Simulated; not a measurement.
The system is SnAs.

```xyz
2
Lattice="0.0000 2.8405 2.8405 2.8405 0.0000 2.8405 2.8405 2.8405 0.0000" Properties=species:S:1:pos:R:3 pbc="T T T"
Sn    0.0000    0.0000    0.0000
As    2.8405    2.8405    2.8405
```

```yaml
Program: an electronic-structure code
Task: relaxation of cell and atoms
Functional: PBE
Dispersion: D4
Potentials_or_basis: all-electron LAPW, scalar-relativistic
Basis_error_allowed: 0.001 eV/atom
k_mesh: 8 × 8 × 8
Occupations: fermi-dirac, width 0.05 eV
Spin: no spin polarisation
```

At the start: volume 22.92 Å³/atom.

Question: How do energy, volume and symmetry change on relaxing?

Answer: Over 5 steps the energy falls by 3.0 meV/atom and the volume is 23.48 Å³/atom (+2.4 %); space group Fm-3m (No. 225, to 0.05 Å).

Step by step:
```
step  energy change (eV)  largest force (eV/Å)  volume (Å³)
   1              0.0000                0.0000        45.84
   2             -0.0011                0.0000        48.00
   3             -0.0060                0.0000        46.99
   4             -0.0060                0.0000        46.95
   5             -0.0060                0.0000        46.95
```

Final structure:
```
Sn As
1.0
     0.00000    2.86332    2.86332
     2.86332    0.00000    2.86332
     2.86332    2.86332    0.00000
Sn As
1 1
Cartesian
  0.0000 0.0000 0.0000
  2.8633 2.8633 2.8633
```

Run time: the PBE+D4 cell relaxation behind this (2 atoms in its input) took 22 s on one thread of AMD EPYC 7R43 (Zen 3), with a peak memory of 0.33 GiB. The command was `dft run input.yaml --threads 1 --pin off --max-ram 3072MiB --backend cpu --events-out ev --progress --plain --runs-dir out`. The host was shared, so the time is rough. The program was a development build.
